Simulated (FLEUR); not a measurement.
# GaGe (F-43m) in FLEUR: further runs, part 2 of 2

FLEUR MaX-R8.1 (later development tree). The steps go on from the part before.

## Step 6: Equation of state, LDA, 25.31 Å³/atom (volume scaled by 1.04)

Changes to inp.xml since step 5:

```diff
@@ -24,3 +24,3 @@
       <xi:include xmlns:xi="http://www.w3.org/2001/XInclude" href="sym.xml"> </xi:include>
-      <bulkLattice scale="1.0000000000">
+      <bulkLattice scale="1.0131594038">
          <bravaisMatrix>
```

Potentials or basis: all-electron, FLAPW.

The run is started by

```
$ inpgen -f crystal.txt -profile fastHighL
$ # inp.xml edited to the form shown
$ fleur_MPI
```

Wall time 1.9 min (1 thread of Arm Neoverse V2, shared host); peak memory 0.08 GiB.

The run converged. Its results:

| Item | Value |
| --- | --- |
| Free energy | -109866.1956 eV |
| Band gap on the k mesh | none (metal or under the smearing width) |
| Valence electrons inside the program's atomic spheres | Ge 19.84; Ga 19.10 (radii Ge 2.13, Ga 2.13 bohr) |

## Step 7: Equation of state, LDA, 25.79 Å³/atom (volume scaled by 1.06)

Changes to inp.xml since step 6:

```diff
@@ -24,3 +24,3 @@
       <xi:include xmlns:xi="http://www.w3.org/2001/XInclude" href="sym.xml"> </xi:include>
-      <bulkLattice scale="1.0131594038">
+      <bulkLattice scale="1.0196128224">
          <bravaisMatrix>
```

The run is started by

```
$ inpgen -f crystal.txt -profile fastHighL
$ # inp.xml edited to the form shown
$ fleur_MPI
```

It took 1.9 min on 1 thread of Arm Neoverse V2, shared host; peak memory 0.08 GiB.

Results (log left out):

| Quantity | Value |
| --- | --- |
| Free energy | -109866.1600 eV |
| Band gap on the k mesh | none (metal or under the smearing width) |
| Valence electrons inside the program's atomic spheres | Ge 19.83; Ga 19.09 (radii Ge 2.13, Ga 2.13 bohr) |

## Step 8: Equation of state, LDA

This step only gathers the single runs of the series.

What came out:

```yaml
Equilibrium_volume: "22.43 Å³/atom (rough: see the caveat)"
Bulk_modulus: 63 GPa (rough)
```

Energy against volume, from the lowest point:
```
volume (Å³/atom)  energy (meV/atom)
          22.875               0.00
          23.361               5.29
          24.335              25.14
          25.308              54.85
          25.795              72.64
```

Caveat: the minimum lies near or beyond the end of the volumes run.
